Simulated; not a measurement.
# KLuS2: from bands to localised orbitals, part 3 of 4

Where do the localised orbitals of KLuS2 sit, how far are they spread, and how do the settings change that? The runs, in order: PBE, anion s p, 6×6×6; PBE, anion s p, 4×4×4; PBE, anion s p, 8×8×8; PBE, anion p, 6×6×6; PBE, metal d and anion p, 6×6×6; PBE, metal d and anion p, disentangled, 6×6×6; PBE, metal d, 6×6×6; r2SCAN, anion s p, 6×6×6; r2SCAN, metal d and anion p, disentangled, 6×6×6; r2SCAN, anion p, 6×6×6 (level, trial orbitals, Wannier mesh).

Plane waves, PAW; no spin-orbit coupling unless a run is so named. The steps go on from the part before.

## 7. PBE, metal d and anion p, disentangled, 6×6×6

Contents of input.yaml:

```yaml
crystal:
  lattice:
    - [1.9757148944, 1.1406795261, 7.2995236262]
    - [-1.9757148944, 1.1406795261, 7.2995236262]
    - [0.0, -2.2813590523, 7.2995236262]
  atoms:
    - { symbol: K, position: [0.0, 0.0, 0.0] }
    - { symbol: Lu, position: [0.5, 0.5, 0.5] }
    - { symbol: S, position: [0.2330958878, 0.2330958878, 0.2330958878] }
    - { symbol: S, position: [0.7669041122, 0.7669041122, 0.7669041122] }
kpoints:
  mp_grid: { grid: [6, 6, 6] }
  band_path:
    path:
      - [[0.0, 0.0, 0.0], [0.5, 0.5, 0.5], [0.8170536108665, 0.1829463891335, 0.5]]
      - [[0.5, -0.1829463891335, 0.1829463891335], [0.5, 1.126773455309e-16, 8.872198781458e-17], [0.0, 0.0, 0.0], [0.3414731945667, -0.3414731945667, -8.830350764631e-18]]
      - [[0.6585268054333, -1.068038013139e-16, 0.3414731945667], [0.5, -1.854557782739e-16, 0.5], [0.0, 0.0, 0.0]]
    npoints: 10
hamiltonian:
  xc: pbe
scf:
  occupations: { method: fixed }
  n_extra_bands: 11
output:
  forces: false
  stress: false
  eigenvalues: true
  wannier:
    kmesh: [6, 6, 6]
    projections: [{ species: Lu, l: d, shell: 5 }, { species: S, l: p, shell: 3 }]
    minimise: true
    write_hr: true
    conv_tol: 1.0e-08
    max_iter: 3000
    disentanglement: { window: [-2.97, 18.34], frozen_window: [4.03, 10.34] }
```

On the command line:

```sh
> dft run input.yaml --threads 4 --pin off --max-ram 3686MiB --backend cpu --events-out ev --progress --plain --runs-dir out
```

What it wrote:

```text
Warning: RAYON_NUM_THREADS=4 ignored (pool sized by the plan → 4); use --threads N
basis.fft_grid_basis auto: the FFT boxes are laid along the combinations [[1, 0, -1], [0, 1, -1], [0, 0, 1]] of the cell's own vectors, 3.951, 3.951 and 7.648 Å long. The dense box has 27×27×54 points. Along the cell's own vectors, as sized, it would have 54×54×54, 4.00 times as many. Of the 12 symmetry operations that the crystal satisfies within crystal.symmetry.tolerance (time reversal apart; of a slab, those that keep its plane) the dense box along the cell's own vectors carries 12, and the one as laid loses 8 of those. basis.fft_grid_basis: typed keeps the cell's own vectors: state it where this run's energies or levels are differenced outside the engine with another run's, or held beside a run that keeps those vectors.
Lu: projections on atomic orbitals take those of the free atom [Kr 4d10] 4f14 5s2 5p6 5d1 6s2, of charge +0.00 (hamiltonian.pseudopotentials.projection_atoms); the dataset's partial waves leave at most 5.1e-5 of an orbital's norm unspanned inside its sphere
scf.n_extra_bands = 11 over 23 filled bands (N_el = 46.0): the run solves 34 bands
Engine: dft, aarch64-unknown-linux-gnu
Pseudopotentials: kind: paw
Pseudopotential: K, paw, valence charge 9, recommended cutoff 420 eV (normal), K.paw
Pseudopotential: Lu, paw, valence charge 25, recommended cutoff 420 eV (normal), Lu.paw
Pseudopotential: S, paw, valence charge 6, recommended cutoff 420 eV (normal), S.paw
Functional definition: PBE
  parameter kappa = 0.804
  parameter beta = 0.06672455060314922
  exchange = pbe_x(kappa = kappa, mu = beta*pi^2/3)
  correlation = pbe_c(beta = beta)
Crystal: 4 atoms, lattice volume = 98.704 Å³
Basis set: ecut = 420 eV, 1975 PW (Γ), FFT grids on a1−a3, a2−a3, a3
Bands: 34, of which v1, the nominal top of the filled ones, is band 23 counted from 1 (22 counted from 0)
Symmetry: 12 space group operations
Space group: R-3m (ITA 166), of the structure as read, at distance tolerance 4.6e-5 Å
k-points: 32 of 216
Non-local potential: K, projectors of the file, l = 0: 3, l = 1: 2, l = 2: 2
Non-local potential: Lu, projectors of the file, l = 0: 3, l = 1: 2, l = 2: 2, l = 3: 3
Non-local potential: S, projectors of the file, l = 0: 2, l = 1: 2, l = 2: 2
PAW form: soft (Blöchl's): semilocal exchange-correlation on the pseudo side does not see the compensation charge
PAW one-centre angular grid: K, 110 points (default); XC on 64 Gauss nodes
PAW one-centre angular grid: Lu, 590 points (default); XC on 64 Gauss nodes
PAW one-centre angular grid: S, 110 points (default); XC on 64 Gauss nodes
Initial density: superposition of atomic densities (neutral atoms: chi_scale 0, normalization atom), corrected by the library's trained network
Initial wavefunctions: pseudopotential atomic-orbital guess
Functional: x = pbe(κ = 0.804, μ = 0.2195149727645171), c = pbe(β = 0.06672455060314922)
SCF iter   1: F=—  HF=-18081.763145 eV  |F-HF|=—  |Δ(HF+E_count)|=         —  Δρ=6.76e-4  dr2=5.12e-4  ethr=1.77e-3  ⟨swp⟩=5.2  Hψ=4334  notcnv=0  defer=252
preconditioner: auto → Resta (q_TF=auto, 2.402 Å⁻¹)  ε∞=4.7  [insulator: Δε(μ)=2.300 eV  Ē_g=11.727 eV  n_scr=28 (ndim 8)  ℏωp=22.4 eV  f_vac=0.064  ε∞_Penn≈4.7]
SCF iter   2: F=—  HF=-18081.761652 eV  |F-HF|=—  |Δ(HF+E_count)|=   1.49e-3  Δρ=3.31e-4  dr2=1.17e-4  ethr=1.11e-6  ⟨swp⟩=3.2  Hψ=2971  notcnv=0  defer=286
SCF iter   3: F=—  HF=-18081.761692 eV  |F-HF|=—  |Δ(HF+E_count)|=   3.94e-5  Δρ=1.57e-4  dr2=2.06e-5  ethr=2.53e-7  ⟨swp⟩=2.1  Hψ=1802  notcnv=0  defer=284
SCF iter   4: F=—  HF=-18081.761697 eV  |F-HF|=—  |Δ(HF+E_count)|=   5.73e-6  Δρ=6.81e-5  dr2=4.89e-6  ethr=4.48e-8  ⟨swp⟩=3.0  Hψ=1916  notcnv=0  defer=272
SCF iter   5: F=—  HF=-18081.761696 eV  |F-HF|=—  |Δ(HF+E_count)|=   1.43e-6  Δρ=3.19e-5  dr2=1.21e-6  ethr=1.06e-8  ⟨swp⟩=3.2  Hψ=2269  notcnv=0  defer=274
SCF iter   6: F=—  HF=-18081.761696 eV  |F-HF|=—  |Δ(HF+E_count)|=   5.05e-7  Δρ=9.47e-6  dr2=1.02e-7  ethr=2.64e-9  ⟨swp⟩=2.5  Hψ=1644  notcnv=0  defer=276
SCF iter   7: F=-18081.761697 eV  HF=-18081.761696 eV  |F-HF|=1.22e-8  |Δ(HF+E_count)|=   6.34e-8  Δρ=2.95e-6  dr2=9.51e-9  ethr=2.17e-10  ⟨swp⟩=12.9  Hψ=7194  notcnv=0
SCF 1 converged in 7 iterations: F = -18081.761697 eV  dr2 = 9.51e-9
NSCF: frozen V_eff on 73 k-points
NSCF: frozen V_eff on 35 k-points
the Wannier pass solved 35 of the 216 points of its mesh, and has the states at the others by symmetry: states obtained by the crystal's operations at points that were solved too leave a residual of 4.15e-13 eV (read by the count's bands and the next), within 8.33e-6 eV
NSCF: frozen V_eff on 35 k-points
the Wannier pass solved 35 of the 216 points of its mesh, and has the states at the others by symmetry: states obtained by the crystal's operations at points that were solved too leave a residual of 7.16e-13 eV (read by the count's bands and the next), within 8.33e-6 eV
SCF converged after 7 iterations
Free energy (F): -18081.761697 eV
Harris-Foulkes:  -18081.761696 eV  (|F-HF|=1.22e-8)
Internal energy: -18081.761697 eV  (E = F + TS)
E sigma→0 (E₀):  -18081.761697 eV
Fermi energy:    7.033145 eV
--- Per-component energies (eV) ---
  E_band       = -190.999682
  E_kinetic    = 888.730738
  E_local      = -9573.318250  (includes V_loc(G=0)·N_el)
  E_nonlocal   = 645.038822
  E_hartree    = 4067.424269
  E_xc         = -550.385051
  E_vxc        = -601.719523  (∫ρ·V_xc dr)
  E_paw        = -9356.025311  (= ΣΔE_a)
  E_vpaw       = 315.421198  (= ΣTr[D̂ρ^β])
  E_aug_tail   = 0.000033  (compensation charges beyond the density's cutoff)
  E_ewald      = -4203.226945
  E_smearing   = -0.000000  (= −TS)
  E_closure    = -0.000000  (closes the sum)
  Σ components = -18081.761697   (vs F -18081.761697, Δ=0.00e0)
--- Band table (eV; the first three rows and the last of 32) ---
  k-point 0: bands = ["-47.9382", "-22.0768", "-18.6835", "-18.5732", "-18.5732", "-5.7717", "-5.5005", "-5.5005", "-4.7496", "-3.5321", "3.2870", "3.2870", "3.3012", "3.3280", "3.3467", "3.3467", "3.3778", "3.6930", "5.3076", "5.3076", "6.7076", "7.0331", "7.0331", "10.6313", "10.7680", "10.7680", "10.8114", "12.6135", "12.7967", "12.7967", "13.9068", "15.0900", "15.0900", "16.2052"]
  k-point 1: bands = ["-47.9374", "-22.0699", "-18.6767", "-18.6060", "-18.5803", "-5.7244", "-5.6172", "-5.5177", "-4.5017", "-3.6070", "3.2819", "3.2957", "3.3104", "3.3267", "3.3309", "3.3457", "3.3642", "4.0000", "4.9774", "5.3964", "5.9458", "6.7017", "6.7314", "10.4340", "11.1084", "11.3358", "11.7596", "12.3994", "12.9453", "13.4373", "14.3898", "14.8826", "15.1437", "15.2033"]
  k-point 2: bands = ["-47.9359", "-22.0561", "-18.6726", "-18.6610", "-18.5945", "-5.8084", "-5.6087", "-5.5518", "-4.0563", "-3.7227", "3.2883", "3.3010", "3.3085", "3.3326", "3.3423", "3.3446", "3.3495", "4.0822", "4.6340", "5.1344", "5.5215", "6.2446", "6.3064", "9.9519", "12.0578", "12.1359", "12.2616", "12.8334", "13.5654", "13.6143", "14.1860", "14.8831", "15.6951", "16.1115"]
  k-point 31: bands = ["-47.9382", "-22.0768", "-18.6833", "-18.5732", "-18.5732", "-5.8792", "-5.5005", "-5.5005", "-4.3571", "-3.8530", "3.2790", "3.2862", "3.2862", "3.3276", "3.3466", "3.3466", "3.3778", "4.1511", "5.3531", "5.3531", "5.8765", "6.9275", "6.9275", "10.8144", "10.8373", "10.8373", "11.7835", "12.5442", "13.2782", "13.4563", "13.4563", "14.4423", "14.4423", "15.0405"]
Wannier search: line search 1 of at most 3000: gauge-dependent spread (as the search counts it) 1.5210458 Å², largest recent change 6.8e-1 Å² and fall left 4.8e-4 Å² against conv_tol 1.0e-8 Å², 0 stops escaped
WARN: <dir> 794 periodic images of 726 elements of H(R) lie 4.88e-4 to 1.95e-3 Å beyond their element's nearest image, near the 9.77e-4 Å window within which an element is shared among its images; whether they share it moves the interpolated H(k) by 8.2e-3 eV (Frobenius norm, root mean square over the Brillouin zone); at the model's own mesh points H(k) does not change
```

Run time: 13 s. Hardware: 4 threads of Arm Neoverse V1, shared host; peak memory 0.64 GiB.

wannier.win, as written (k points left out):

```
! dft wannier90 interface
! projections by site (counted from 0) and shell: 1 5D, 2 3P, 3 3P
! states of the run's bands (counted from 1): 1-39
num_bands = 39
num_wann  = 11
num_iter  = 2000
conv_tol = 1e-8
conv_window = 5
dis_win_min = -2.97
dis_win_max = 18.34
dis_froz_min = 4.03
dis_froz_max = 10.34
dis_num_iter = 10000
guiding_centres = true
write_hr = true

begin unit_cell_cart
Ang
  1.975714894408262  1.1406795261118963  7.299523626202604
  -1.975714894408262  1.1406795261118963  7.299523626202604
  0.0  -2.2813590522737934  7.299523626194791
end unit_cell_cart

begin atoms_frac
K  0.0  0.0  0.0
Lu  0.5  0.5  0.5
S  0.2330958878  0.2330958878  0.2330958878
S  0.7669041122  0.7669041122  0.7669041122
end atoms_frac

mp_grid = 6 6 6
```

The windows are typed on the program's own energy scale, on which the last band filled by count tops at 7.03 eV.

The head of wannier.spreads.toml:

```toml
omega_i_ang2 = 26.10339839289803
omega_d_ang2 = 0.006431734500340243
omega_od_ang2 = 1.4725002738613213
omega_total_ang2 = 27.58233040125969
least_projectability = 0.383973538984796
b_vectors_match_mmn = true
n_iter = 45
converged = true
rejected_fitted_steps = 1
dis_converged = true
dis_n_iter = 277
dis_n_moved = 0
dis_level_miss = 0.004256640885596805
```

The functions (centres in Å, on-site energies from the top of the filled bands):

| n | x | y | z | spread (Å²) | on-site (eV) | nearest atoms | distance (Å) |
| --- | --- | --- | --- | --- | --- | --- | --- |
| 1 | 0.000 | 0.000 | 10.949 | 3.068 | 3.884 | Lu2 | 0.00 |
| 2 | 0.000 | 0.000 | 10.949 | 2.769 | 5.486 | Lu2 | 0.00 |
| 3 | 0.000 | 0.000 | 10.949 | 2.768 | 5.486 | Lu2 | 0.00 |
| 4 | 0.000 | 0.000 | 10.949 | 3.067 | 3.883 | Lu2 | 0.00 |
| 5 | 0.000 | 0.000 | 10.949 | 3.070 | 3.883 | Lu2 | 0.00 |
| 6 | 0.000 | 0.001 | 5.209 | 2.183 | -1.053 | S3 | 0.10 |
| 7 | 0.004 | -0.020 | 5.089 | 2.119 | -0.956 | S3 | 0.03 |
| 8 | -0.004 | 0.019 | 5.089 | 2.119 | -0.957 | S3 | 0.03 |
| 9 | 0.000 | -0.001 | 16.690 | 2.183 | -1.053 | S4 | 0.10 |
| 10 | -0.004 | 0.020 | 16.810 | 2.119 | -0.956 | S4 | 0.03 |
| 11 | 0.004 | -0.019 | 16.810 | 2.119 | -0.957 | S4 | 0.03 |

The largest hoppings ⟨m, 0|H|n, R⟩, one of each Hermitian pair (signs follow the phases of the functions):

| m | n | R | distance (Å) | t (eV) |
| --- | --- | --- | --- | --- |
| 3 | 8 | 0 0 1 | 2.68 | 1.482 |
| 11 | 3 | 0 0 1 | 2.68 | -1.482 |
| 10 | 2 | 0 1 0 | 2.69 | -1.289 |
| 2 | 7 | 0 1 0 | 2.69 | 1.289 |
| 2 | 7 | 1 0 0 | 2.69 | 0.935 |
| 10 | 2 | 1 0 0 | 2.69 | -0.935 |
| 3 | 7 | 1 0 0 | 2.69 | 0.818 |
| 10 | 3 | 1 0 0 | 2.69 | -0.818 |

Interpolated bands at the corners of the path, eV from the top of the filled bands (the lowest 3 left out):

| point | e4 | e5 | e6 | e7 | e8 | e9 | e10 | e11 |
| --- | --- | --- | --- | --- | --- | --- | --- | --- |
| Γ | -0.33 | 0.00 | 0.00 | 3.77 | 3.77 | 3.94 | 6.32 | 6.32 |
| T | -1.16 | -0.11 | -0.11 | 3.80 | 3.80 | 3.92 | 6.42 | 6.42 |
| H_2 | -1.43 | -1.37 | -1.33 | 3.98 | 4.80 | 5.17 | 7.01 | 7.27 |
| H_0 | -1.43 | -1.37 | -1.34 | 3.98 | 4.80 | 5.17 | 7.01 | 7.27 |
| L | -1.50 | -1.25 | -0.93 | 2.75 | 5.67 | 5.77 | 7.00 | 8.05 |
| Γ | -0.33 | 0.00 | 0.00 | 3.77 | 3.77 | 3.94 | 6.32 | 6.32 |
| S_0 | -1.41 | -1.39 | -1.35 | 4.02 | 4.93 | 5.04 | 7.07 | 7.18 |
| S_2 | -1.41 | -1.39 | -1.35 | 4.02 | 4.93 | 5.04 | 7.07 | 7.18 |
| F | -1.57 | -0.90 | -0.84 | 2.31 | 5.66 | 5.76 | 7.01 | 7.99 |
| Γ | -0.33 | 0.00 | 0.00 | 3.77 | 3.77 | 3.94 | 6.32 | 6.32 |

Along the path each interpolated band stays within 0.07, 0.01, 0.01, 0.01, 0.01, 0.01, 0.18, 0.35, 0.50, 0.55, 0.60 eV of the nearest computed level, from the lowest band up; bands outside the frozen window needn't match, and between the mesh's points a coarse mesh lets the others stray too.

## 8. PBE, metal d, 6×6×6

Edit input.yaml of step 7 so:

```diff
@@ -22,3 +22,3 @@
   occupations: { method: fixed }
-  n_extra_bands: 11
+  n_extra_bands: 6
 output:
@@ -29,3 +29,3 @@
     kmesh: [6, 6, 6]
-    projections: [{ species: Lu, l: d, shell: 5 }, { species: S, l: p, shell: 3 }]
+    projections: [{ species: Lu, l: d, shell: 5 }]
     minimise: true
@@ -34,2 +34 @@
     max_iter: 3000
-    disentanglement: { window: [-2.97, 18.34], frozen_window: [4.03, 10.34] }
```

On the command line:

```sh
> dft run input.yaml --threads 4 --pin off --max-ram 3686MiB --backend cpu --events-out ev --progress --plain --runs-dir out
```

What it wrote:

```text
Warning: RAYON_NUM_THREADS=4 ignored (pool sized by the plan → 4); use --threads N
basis.fft_grid_basis auto: the FFT boxes are laid along the combinations [[1, 0, -1], [0, 1, -1], [0, 0, 1]] of the cell's own vectors, 3.951, 3.951 and 7.648 Å long. The dense box has 27×27×54 points. Along the cell's own vectors, as sized, it would have 54×54×54, 4.00 times as many. Of the 12 symmetry operations that the crystal satisfies within crystal.symmetry.tolerance (time reversal apart; of a slab, those that keep its plane) the dense box along the cell's own vectors carries 12, and the one as laid loses 8 of those. basis.fft_grid_basis: typed keeps the cell's own vectors: state it where this run's energies or levels are differenced outside the engine with another run's, or held beside a run that keeps those vectors.
Lu: projections on atomic orbitals take those of the free atom [Kr 4d10] 4f14 5s2 5p6 5d1 6s2, of charge +0.00 (hamiltonian.pseudopotentials.projection_atoms); the dataset's partial waves leave at most 5.1e-5 of an orbital's norm unspanned inside its sphere
scf.n_extra_bands = 6 over 23 filled bands (N_el = 46.0): the run solves 29 bands
[... 10 set-up lines as earlier in the session ...]
Crystal: 4 atoms, lattice volume = 98.704 Å³
Basis set: ecut = 420 eV, 1975 PW (Γ), FFT grids on a1−a3, a2−a3, a3
Bands: 29, of which v1, the nominal top of the filled ones, is band 23 counted from 1 (22 counted from 0)
[... 2 set-up lines as earlier in the session ...]
k-points: 32 of 216
[... 10 set-up lines as earlier in the session ...]
SCF iter   1: F=—  HF=-18081.762955 eV  |F-HF|=—  |Δ(HF+E_count)|=         —  Δρ=6.74e-4  dr2=5.03e-4  ethr=1.77e-3  ⟨swp⟩=5.2  Hψ=3778  notcnv=0  defer=96
preconditioner: auto → Resta (q_TF=auto, 2.402 Å⁻¹)  ε∞=5.6  [insulator: Δε(μ)=2.300 eV  Ē_g=10.464 eV  n_scr=28 (ndim 8)  ℏωp=22.4 eV  f_vac=0.064  ε∞_Penn≈5.6]
SCF iter   2: F=—  HF=-18081.761654 eV  |F-HF|=—  |Δ(HF+E_count)|=   1.30e-3  Δρ=3.40e-4  dr2=1.28e-4  ethr=1.09e-6  ⟨swp⟩=3.3  Hψ=2814  notcnv=0  defer=125
SCF iter   3: F=—  HF=-18081.761693 eV  |F-HF|=—  |Δ(HF+E_count)|=   3.85e-5  Δρ=1.64e-4  dr2=2.24e-5  ethr=2.78e-7  ⟨swp⟩=2.4  Hψ=1941  notcnv=0  defer=124
SCF iter   4: F=—  HF=-18081.761697 eV  |F-HF|=—  |Δ(HF+E_count)|=   4.41e-6  Δρ=6.98e-5  dr2=5.42e-6  ethr=4.87e-8  ⟨swp⟩=3.0  Hψ=1835  notcnv=0  defer=114
SCF iter   5: F=—  HF=-18081.761696 eV  |F-HF|=—  |Δ(HF+E_count)|=   1.17e-6  Δρ=3.44e-5  dr2=1.47e-6  ethr=1.18e-8  ⟨swp⟩=3.1  Hψ=2180  notcnv=0  defer=115
SCF iter   6: F=—  HF=-18081.761696 eV  |F-HF|=—  |Δ(HF+E_count)|=   6.14e-7  Δρ=1.01e-5  dr2=1.34e-7  ethr=3.20e-9  ⟨swp⟩=2.6  Hψ=1555  notcnv=0  defer=116
SCF iter   7: F=-18081.761696 eV  HF=-18081.761696 eV  |F-HF|=1.30e-8  |Δ(HF+E_count)|=   8.36e-8  Δρ=3.12e-6  dr2=1.21e-8  ethr=2.17e-10  ⟨swp⟩=12.3  Hψ=5994  notcnv=0
SCF 1 converged in 7 iterations: F = -18081.761696 eV  dr2 = 1.21e-8
NSCF: frozen V_eff on 73 k-points
NSCF: frozen V_eff on 35 k-points
the Wannier pass solved 35 of the 216 points of its mesh, and has the states at the others by symmetry: states obtained by the crystal's operations at points that were solved too leave a residual of 4.60e-13 eV (read by the count's bands and the next), within 8.33e-6 eV
NSCF: frozen V_eff on 35 k-points
the Wannier pass solved 35 of the 216 points of its mesh, and has the states at the others by symmetry: states obtained by the crystal's operations at points that were solved too leave a residual of 5.24e-13 eV (read by the count's bands and the next), within 8.33e-6 eV
NSCF: frozen V_eff on 35 k-points
the Wannier pass solved 35 of the 216 points of its mesh, and has the states at the others by symmetry: states obtained by the crystal's operations at points that were solved too leave a residual of 3.92e-13 eV (read by the count's bands and the next), within 8.33e-6 eV
SCF converged after 7 iterations
Free energy (F): -18081.761696 eV
Harris-Foulkes:  -18081.761696 eV  (|F-HF|=1.30e-8)
Internal energy: -18081.761696 eV  (E = F + TS)
E sigma→0 (E₀):  -18081.761696 eV
Fermi energy:    7.033147 eV
--- Per-component energies (eV) ---
  E_band       = -190.999185
  E_kinetic    = 888.730726
  E_local      = -9573.317400  (includes V_loc(G=0)·N_el)
  E_nonlocal   = 645.039280
  E_hartree    = 4067.423513
  E_xc         = -550.385052
  E_vxc        = -601.719525  (∫ρ·V_xc dr)
  E_paw        = -9356.025851  (= ΣΔE_a)
  E_vpaw       = 315.421037  (= ΣTr[D̂ρ^β])
  E_aug_tail   = 0.000033  (compensation charges beyond the density's cutoff)
  E_ewald      = -4203.226945
  E_smearing   = -0.000000  (= −TS)
  E_closure    = -0.000000  (closes the sum)
  Σ components = -18081.761696   (vs F -18081.761696, Δ=0.00e0)
--- Band table (eV; the first three rows and the last of 32) ---
  k-point 0: bands = ["-47.9381", "-22.0767", "-18.6835", "-18.5732", "-18.5732", "-5.7717", "-5.5005", "-5.5005", "-4.7496", "-3.5321", "3.2871", "3.2871", "3.3012", "3.3280", "3.3467", "3.3467", "3.3778", "3.6930", "5.3076", "5.3076", "6.7076", "7.0331", "7.0331", "10.6313", "10.7680", "10.7680", "10.8114", "12.6135", "12.7967"]
  k-point 1: bands = ["-47.9374", "-22.0699", "-18.6767", "-18.6060", "-18.5803", "-5.7244", "-5.6172", "-5.5177", "-4.5016", "-3.6070", "3.2819", "3.2957", "3.3105", "3.3267", "3.3310", "3.3457", "3.3642", "4.0000", "4.9774", "5.3964", "5.9458", "6.7017", "6.7314", "10.4340", "11.1084", "11.3358", "11.7596", "12.3994", "12.9453"]
  k-point 2: bands = ["-47.9358", "-22.0561", "-18.6726", "-18.6610", "-18.5945", "-5.8084", "-5.6087", "-5.5518", "-4.0563", "-3.7226", "3.2884", "3.3010", "3.3085", "3.3326", "3.3423", "3.3446", "3.3496", "4.0822", "4.6340", "5.1344", "5.5215", "6.2446", "6.3064", "9.9519", "12.0578", "12.1359", "12.2616", "12.8334", "13.5654"]
  k-point 31: bands = ["-47.9381", "-22.0768", "-18.6833", "-18.5732", "-18.5732", "-5.8792", "-5.5005", "-5.5005", "-4.3571", "-3.8530", "3.2791", "3.2863", "3.2863", "3.3277", "3.3466", "3.3466", "3.3778", "4.1511", "5.3531", "5.3531", "5.8765", "6.9275", "6.9275", "10.8144", "10.8373", "10.8373", "11.7835", "12.5442", "13.2782"]
Wannier search: line search 1 of at most 3000: gauge-dependent spread (as the search counts it) 2.3919896 Å², largest recent change 4.3e-1 Å² and fall left 5.4e-3 Å² against conv_tol 1.0e-8 Å², 0 stops escaped
```

Wall time 11 s (4 threads of Arm Neoverse V1, shared host); peak memory 0.57 GiB.

wannier.win names the bands that the functions span: combinations of 24-32 (counted from 1; 23 are filled). Combinations are drawn from entangled bands, so such a model needn't follow any one band.

The head of wannier.spreads.toml:

```toml
omega_i_ang2 = 42.48544501898523
omega_d_ang2 = 0.00000000000000000082728902178158695
omega_od_ang2 = 1.7533617584011558
omega_total_ang2 = 44.23880677738639
least_projectability = 0.18368827426951426
b_vectors_match_mmn = true
n_iter = 27
converged = true
rejected_fitted_steps = 2
```

The functions (centres in Å, on-site energies from the top of the filled bands):

| n | x | y | z | spread (Å²) | on-site (eV) | nearest atoms | distance (Å) |
| --- | --- | --- | --- | --- | --- | --- | --- |
| 1 | 0.000 | 0.000 | 10.949 | 5.608 | 4.413 | Lu2 | 0.00 |
| 2 | 0.000 | 0.000 | 10.949 | 13.712 | 6.110 | Lu2 | 0.00 |
| 3 | 0.000 | 0.000 | 10.949 | 13.707 | 6.112 | Lu2 | 0.00 |
| 4 | 0.000 | 0.000 | 10.949 | 5.605 | 4.412 | Lu2 | 0.00 |
| 5 | 0.000 | 0.000 | 10.949 | 5.608 | 4.413 | Lu2 | 0.00 |

Interpolated bands at the corners of the path, eV from the top of the filled bands:

| point | e1 | e2 | e3 | e4 | e5 |
| --- | --- | --- | --- | --- | --- |
| Γ | 3.73 | 3.73 | 4.20 | 5.76 | 5.76 |
| T | 3.80 | 3.80 | 4.57 | 6.42 | 6.42 |
| H_2 | 3.83 | 4.62 | 4.98 | 6.75 | 6.84 |
| H_0 | 3.83 | 4.62 | 4.98 | 6.75 | 6.84 |
| L | 2.75 | 5.33 | 5.77 | 6.89 | 7.00 |
| Γ | 3.73 | 3.73 | 4.20 | 5.76 | 5.76 |
| S_0 | 3.85 | 4.77 | 4.81 | 6.44 | 6.89 |
| S_2 | 3.85 | 4.77 | 4.81 | 6.45 | 6.89 |
| F | 2.35 | 5.66 | 5.70 | 6.66 | 7.15 |
| Γ | 3.73 | 3.73 | 4.20 | 5.76 | 5.76 |

Along the path each interpolated band stays within 0.09, 0.26, 0.47, 0.34, 1.17 eV of the nearest computed level, from the lowest band up.

Misses of an eV or more mean that the model does not follow those bands.

The least projectability is 0.18: some state is hardly reached by the trial orbitals.

[end of part 3 of 4]
